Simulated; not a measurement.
# C₂H₆OZn: a spread of methods and bases

Aim: run C₂H₆OZn under a spread of inputs, and see what each costs and gives.

Program: an electronic-structure code, Gaussian basis. Level of theory: the settings change from run to run. These are calculated values, not measurements.

### 1 The geometry

An earlier PBE0-D4 in a triple-zeta def2 set relaxation fixed the geometry.

10 atoms, charge 0, spin multiplicity 1.

Atoms are counted from 1 here; the program's logs count them from 0.

Bond lengths: C1–O2 1.395 Å, C1–H5 1.100 Å, C1–H6 1.097 Å, C1–H7 1.100 Å, O2–Zn3 1.776 Å, Zn3–C4 1.920 Å, C4–H8 1.092 Å, C4–H9 1.092 Å, C4–H10 1.092 Å. Angles: O2–C1–H5 112.8°, O2–C1–H6 109.1°, O2–C1–H7 113.0°, H5–C1–H6 107.1°, H5–C1–H7 107.4°, H6–C1–H7 107.1°, C1–O2–Zn3 128.9°, O2–Zn3–C4 175.3°, Zn3–C4–H8 110.5°, Zn3–C4–H9 110.5°, Zn3–C4–H10 110.7°, H8–C4–H9 108.3°, H8–C4–H10 108.3°, H9–C4–H10 108.4°.

### 2 B2PLYP/STO-3G

This run has multiplicity 3, atoms shaken by 0.15 Å, density fitting with def2-universal-jkfit, the search for lower states set to light.

in.yaml

```yaml
crystal:
  periodic: [false, false, false]
  atoms:
    - {symbol: C, position_ang: [-0.499547, 2.150999, -1.153323]}
    - {symbol: O, position_ang: [-0.006514, 1.590324, 0.061630]}
    - {symbol: Zn, position_ang: [0.205903, 0.071002, 0.836212]}
    - {symbol: C, position_ang: [0.238514, -1.967362, 1.138722]}
    - {symbol: H, position_ang: [-0.025703, 1.496489, -2.208295]}
    - {symbol: H, position_ang: [-0.264660, 3.019489, -1.524198]}
    - {symbol: H, position_ang: [-1.412154, 1.563075, -1.393009]}
    - {symbol: H, position_ang: [-0.252835, -2.666831, 1.030186]}
    - {symbol: H, position_ang: [0.067287, -2.021935, 2.301733]}
    - {symbol: H, position_ang: [1.198798, -2.407188, 1.174955]}
basis:
  gaussian: {orbitals: STO-3G, fitting: {mean_field: def2-universal-jkfit}}
magnetization: {spin_polarized: true, initial_magnetization: 2}
hamiltonian: {xc: {name: B2PLYP}}
scf: {lower_state_search: light}
```

On the command line:

```console
> dft run in.yaml --threads 2 --pin off --events-out ev --progress --plain --max-ram 32768MiB --backend cpu
```

Output:

```text
Functional definition: B2PLYP
  name "B2PLYP"
  cite "Grimme, J. Chem. Phys. 124, 034108 (2006) doi:10.1063/1.2148954"
  cite "Becke, Phys. Rev. A 38, 3098 (1988) doi:10.1103/PhysRevA.38.3098"
  cite "Lee, Yang & Parr, Phys. Rev. B 37, 785 (1988) doi:10.1103/PhysRevB.37.785"
  parameter a = 0.53
  parameter c = 0.27
  exchange = (1 - a)*b88_x + a*exact_x
  correlation = (1 - c)*lyp_c + c*(mp2_os + mp2_ss)
599 factors; integrals over basis functions are off by at most 1.6e-2 eV
mean field evaluation 1: about -51112.3427 eV, gradient 1.8e2 eV
mean field evaluation 2: about -51112.3438 eV, gradient 1.8e2 eV
mean field evaluation 4: about -51320.9310 eV, gradient 1.0e2 eV
mean field evaluation 8: about -51987.5435 eV, gradient 2.9e1 eV
mean field evaluation 16: about -51998.0446 eV, gradient 7.5e-1 eV
mean field evaluation 32: about -51998.0807 eV, gradient 6.1e-4 eV
mean field evaluation 64: about -51998.0690 eV, gradient 3.8e-1 eV
mean field evaluation 96: about -51573.8941 eV, gradient 2.2e2 eV
mean field -51998.08068836 eV, -1910.8942197324 hartree, gradient 2.9e-6 eV, S^2 2.116846; 6 other end points of the search recorded, 0 dependent functions left out
8 core orbitals not correlated: weight in the atoms' cores, before any rotation towards them, 1.000 or more for the frozen orbitals, at most 0.000 for the correlated occupied ones
reference -51998.08081703 eV, -1910.8942244608 hartree; 21, 19 occupied and 10, 12 virtual orbitals, 599 factors
second order -7.81285993 eV of doubles, -0.00000000 eV of singles
Total energy: -52000.19028921 eV, -1910.9717461336 hartree
```

Run time: 20 s. Hardware: 2 threads of AMD EPYC 7R13, shared host.

⟨S²⟩ 2.117. The spin excess of 0.12 shows a contaminated determinant.

### 3 PBE-QIDH/pcseg-2

Options: a grid of angular degree 23, high accuracy.

in.yaml

```yaml
crystal:
  periodic: [false, false, false]
  atoms:
    - {symbol: C, position_ang: [-0.481298, 1.881055, -1.236293]}
    - {symbol: O, position_ang: [0.058138, 1.410014, -0.039071]}
    - {symbol: Zn, position_ang: [0.233603, -0.265633, 0.522650]}
    - {symbol: C, position_ang: [0.486157, -2.019597, 1.261169]}
    - {symbol: H, position_ang: [0.080771, 1.543461, -2.119171]}
    - {symbol: H, position_ang: [-0.453722, 2.977418, -1.235664]}
    - {symbol: H, position_ang: [-1.530270, 1.583930, -1.380222]}
    - {symbol: H, position_ang: [-0.131918, -2.749596, 0.734714]}
    - {symbol: H, position_ang: [0.208505, -2.033680, 2.317062]}
    - {symbol: H, position_ang: [1.530014, -2.327392, 1.174817]}
basis:
  gaussian: {orbitals: pcseg-2, final_grid: {core_spheres: 8, valence_spheres: 7, degree: 23}}
hamiltonian: {xc: {name: PBE-QIDH}}
accuracy: high
output: {forces: true}
```

The command is unchanged.

Output (excerpt; [...] marks lines left out):

```text
Functional definition: PBE-QIDH
  name "PBE-QIDH"
  cite "Brémond, Sancho-García, Pérez-Jiménez & Adamo, J. Chem. Phys. 141, 031101 (2014) doi:10.1063/1.4890314"
  cite "Perdew, Burke & Ernzerhof, Phys. Rev. Lett. 77, 3865 (1996) doi:10.1103/PhysRevLett.77.3865"
[...]
4211 factors; integrals over basis functions are off by at most 3.1e-8 eV
[...]
mean field -52610.81691004 eV, -1933.4118605516 hartree, gradient 6.7e-8 eV, S^2 0.000000; 0 other end points of the search recorded, 0 dependent functions left out
8 core orbitals not correlated: weight in the atoms' cores, before any rotation towards them, 1.000 or more for the frozen orbitals, at most 0.000 for the correlated occupied ones
reference -52610.81691154 eV, -1933.4118606067 hartree; 20, 20 occupied and 202, 202 virtual orbitals, 4211 factors
second order -39.20914503 eV of doubles, -0.00000000 eV of singles
[...]
Atom 0 at    -0.481298     1.881055    -1.236293 Å, force    -0.028911     0.072463    -0.078297 eV/Å
Atom 1 at     0.058138     1.410014    -0.039071 Å, force    -0.033232    -0.325201    -0.026093 eV/Å
Atom 2 at     0.233603    -0.265633     0.522650 Å, force    -0.008890     0.197337    -0.044102 eV/Å
Atom 3 at     0.486157    -2.019597     1.261169 Å, force    -0.013146     0.042308    -0.028086 eV/Å
Atom 4 at     0.080771     1.543461    -2.119171 Å, force    -0.124246     0.064143     0.201017 eV/Å
Atom 5 at    -0.453722     2.977418    -1.235664 Å, force    -0.006185    -0.255540    -0.001045 eV/Å
Atom 6 at    -1.530270     1.583930    -1.380222 Å, force     0.233616     0.055663     0.038605 eV/Å
Atom 7 at    -0.131918    -2.749596     0.734714 Å, force     0.121937     0.117176     0.109637 eV/Å
Atom 8 at     0.208505    -2.033680     2.317062 Å, force     0.055595    -0.011204    -0.196024 eV/Å
Atom 9 at     1.530014    -2.327392     1.174817 Å, force    -0.196540     0.042855     0.024387 eV/Å
Dipole moment:    -0.047972    -0.317850    -0.064860 e Å
```

It took 1.8 min on 2 threads of AMD EPYC 7R13, shared host; peak memory 1.6 GiB.

Largest force 0.328 eV/Å, dipole 1.58 D.

### 4 PBE0/6-31G*

Set apart from the defaults: charge +1, multiplicity 2, atoms shaken by 0.15 Å, D4 dispersion.

in.yaml

```yaml
crystal:
  periodic: [false, false, false]
  atoms:
    - {symbol: C, position_ang: [-0.164046, 2.028474, -1.486588]}
    - {symbol: O, position_ang: [0.093150, 1.248845, 0.168522]}
    - {symbol: Zn, position_ang: [-0.161986, -0.200995, 0.380396]}
    - {symbol: C, position_ang: [0.132528, -1.896926, 1.584250]}
    - {symbol: H, position_ang: [0.155026, 1.397394, -2.119084]}
    - {symbol: H, position_ang: [-0.350587, 2.865546, -1.323673]}
    - {symbol: H, position_ang: [-1.137162, 1.567238, -1.311329]}
    - {symbol: H, position_ang: [-0.094364, -2.831305, 0.757168]}
    - {symbol: H, position_ang: [0.064051, -1.993839, 2.431997]}
    - {symbol: H, position_ang: [1.635689, -2.322492, 1.250649]}
basis:
  gaussian: {orbitals: "6-31G*"}
total_charge: 1
magnetization: {spin_polarized: true, initial_magnetization: 1}
hamiltonian: {xc: {name: PBE0}, dispersion: d4}
output: {forces: true}
```

The command is unchanged.

Output (excerpt; [...] marks lines left out):

```text
Functional definition: PBE0
  name "PBE0"
  cite "Adamo & Barone, J. Chem. Phys. 110, 6158 (1999) doi:10.1063/1.478522"
  cite "Perdew, Burke & Ernzerhof, Phys. Rev. Lett. 77, 3865 (1996) doi:10.1103/PhysRevLett.77.3865"
  parent pbe
[...]
934 factors; integrals over basis functions are off by at most 9.5e-4 eV
[...]
mean field -52598.89304985 eV, -1932.9736667719 hartree, gradient 7.8e-6 eV, S^2 0.761717; 6 other end points of the search recorded, 0 dependent functions left out
[...]
reference -52598.89308250 eV, -1932.9736679716 hartree; 28, 27 occupied and 65, 66 virtual orbitals, 934 factors
Total energy: -52599.00487776 eV, -1932.9777763715 hartree
Atom 0 at    -0.164046     2.028474    -1.486588 Å, force    -2.457349   -12.768351     5.918947 eV/Å
Atom 1 at     0.093150     1.248845     0.168522 Å, force     2.120833    14.834524    -5.212817 eV/Å
Atom 2 at    -0.161986    -0.200995     0.380396 Å, force    -1.966554   -14.994271     4.562461 eV/Å
Atom 3 at     0.132528    -1.896926     1.584250 Å, force     5.154726    -0.578361   -22.532669 eV/Å
Atom 4 at     0.155026     1.397394    -2.119084 Å, force     4.225926    -3.623674    -5.323170 eV/Å
Atom 5 at    -0.350587     2.865546    -1.323673 Å, force    -1.058366    14.810036     2.288742 eV/Å
Atom 6 at    -1.137162     1.567238    -1.311329 Å, force    -0.834393     0.323966    -0.463275 eV/Å
Atom 7 at    -0.094364    -2.831305     0.757168 Å, force     0.028575     2.408857     2.403238 eV/Å
Atom 8 at     0.064051    -1.993839     2.431997 Å, force    -1.539516    -1.630896    17.095461 eV/Å
Atom 9 at     1.635689    -2.322492     1.250649 Å, force    -3.673880     1.218170     1.263083 eV/Å
Dipole moment:    -0.203634    -0.187224    -0.624107 e Å
```

Run time: 13 s. Hardware: 2 threads of AMD EPYC 7R13, shared host.

Largest force 23.122 eV/Å, ⟨S²⟩ 0.762.

### 5 B3LYP/STO-3G

Set apart from the defaults: charge +1, multiplicity 2, restricted open-shell orbitals, D3(BJ) dispersion.

in.yaml

```yaml
crystal:
  periodic: [false, false, false]
  atoms:
    - {symbol: C, position_ang: [-0.481298, 1.881055, -1.236293]}
    - {symbol: O, position_ang: [0.058138, 1.410014, -0.039071]}
    - {symbol: Zn, position_ang: [0.233603, -0.265633, 0.522650]}
    - {symbol: C, position_ang: [0.486157, -2.019597, 1.261169]}
    - {symbol: H, position_ang: [0.080771, 1.543461, -2.119171]}
    - {symbol: H, position_ang: [-0.453722, 2.977418, -1.235664]}
    - {symbol: H, position_ang: [-1.530270, 1.583930, -1.380222]}
    - {symbol: H, position_ang: [-0.131918, -2.749596, 0.734714]}
    - {symbol: H, position_ang: [0.208505, -2.033680, 2.317062]}
    - {symbol: H, position_ang: [1.530014, -2.327392, 1.174817]}
basis:
  gaussian: {orbitals: STO-3G}
total_charge: 1
magnetization: {spin_polarized: false, initial_magnetization: 1}
hamiltonian: {xc: {name: B3LYP}, dispersion: d3bj}
output: {forces: true}
```

The command is unchanged.

Output (excerpt; [...] marks lines left out):

```text
Functional definition: B3LYP
  name "B3LYP"
  cite "Stephens, Devlin, Chabalowski & Frisch, J. Phys. Chem. 98, 11623 (1994) doi:10.1021/j100096a001"
  cite "Becke, Phys. Rev. A 38, 3098 (1988) doi:10.1103/PhysRevA.38.3098"
  cite "Lee, Yang & Parr, Phys. Rev. B 37, 785 (1988) doi:10.1103/PhysRevB.37.785"
  cite "Vosko, Wilk & Nusair, Can. J. Phys. 58, 1200 (1980) doi:10.1139/p80-159"
[...]
456 factors; integrals over basis functions are off by at most 5.9e-4 eV
[...]
mean field -52016.92230832 eV, -1911.5866364946 hartree, gradient 2.3e-10 eV, S^2 0.750000; 10 other end points of the search recorded, 0 dependent functions left out
[...]
reference -52016.92252619 eV, -1911.5866445009 hartree; 28, 27 occupied and 11, 12 virtual orbitals, 456 factors
Total energy: -52017.18033006 eV, -1911.5961186185 hartree
Atom 0 at    -0.481298     1.881055    -1.236293 Å, force    -1.299429     0.897539    -2.847949 eV/Å
Atom 1 at     0.058138     1.410014    -0.039071 Å, force     2.080088    -7.990459     5.320168 eV/Å
Atom 2 at     0.233603    -0.265633     0.522650 Å, force    -0.349172     3.311151    -1.084833 eV/Å
Atom 3 at     0.486157    -2.019597     1.261169 Å, force    -0.358834     3.728772    -1.305166 eV/Å
Atom 4 at     0.080771     1.543461    -2.119171 Å, force     0.326582    -0.159636    -0.351017 eV/Å
Atom 5 at    -0.453722     2.977418    -1.235664 Å, force     0.108741     0.577012     0.197826 eV/Å
Atom 6 at    -1.530270     1.583930    -1.380222 Å, force    -0.479353    -0.134933     0.016494 eV/Å
Atom 7 at    -0.131918    -2.749596     0.734714 Å, force    -0.322777    -0.172810    -0.308490 eV/Å
Atom 8 at     0.208505    -2.033680     2.317062 Å, force    -0.125561     0.012843     0.419548 eV/Å
Atom 9 at     1.530014    -2.327392     1.174817 Å, force     0.419716    -0.069480    -0.056581 eV/Å
Dipole moment:    -0.029527    -0.186081    -0.038163 e Å
```

Wall time 61 s (2 threads of AMD EPYC 7R13, shared host).

Largest force 9.822 eV/Å.

(Part 1 of 2 ends here.)
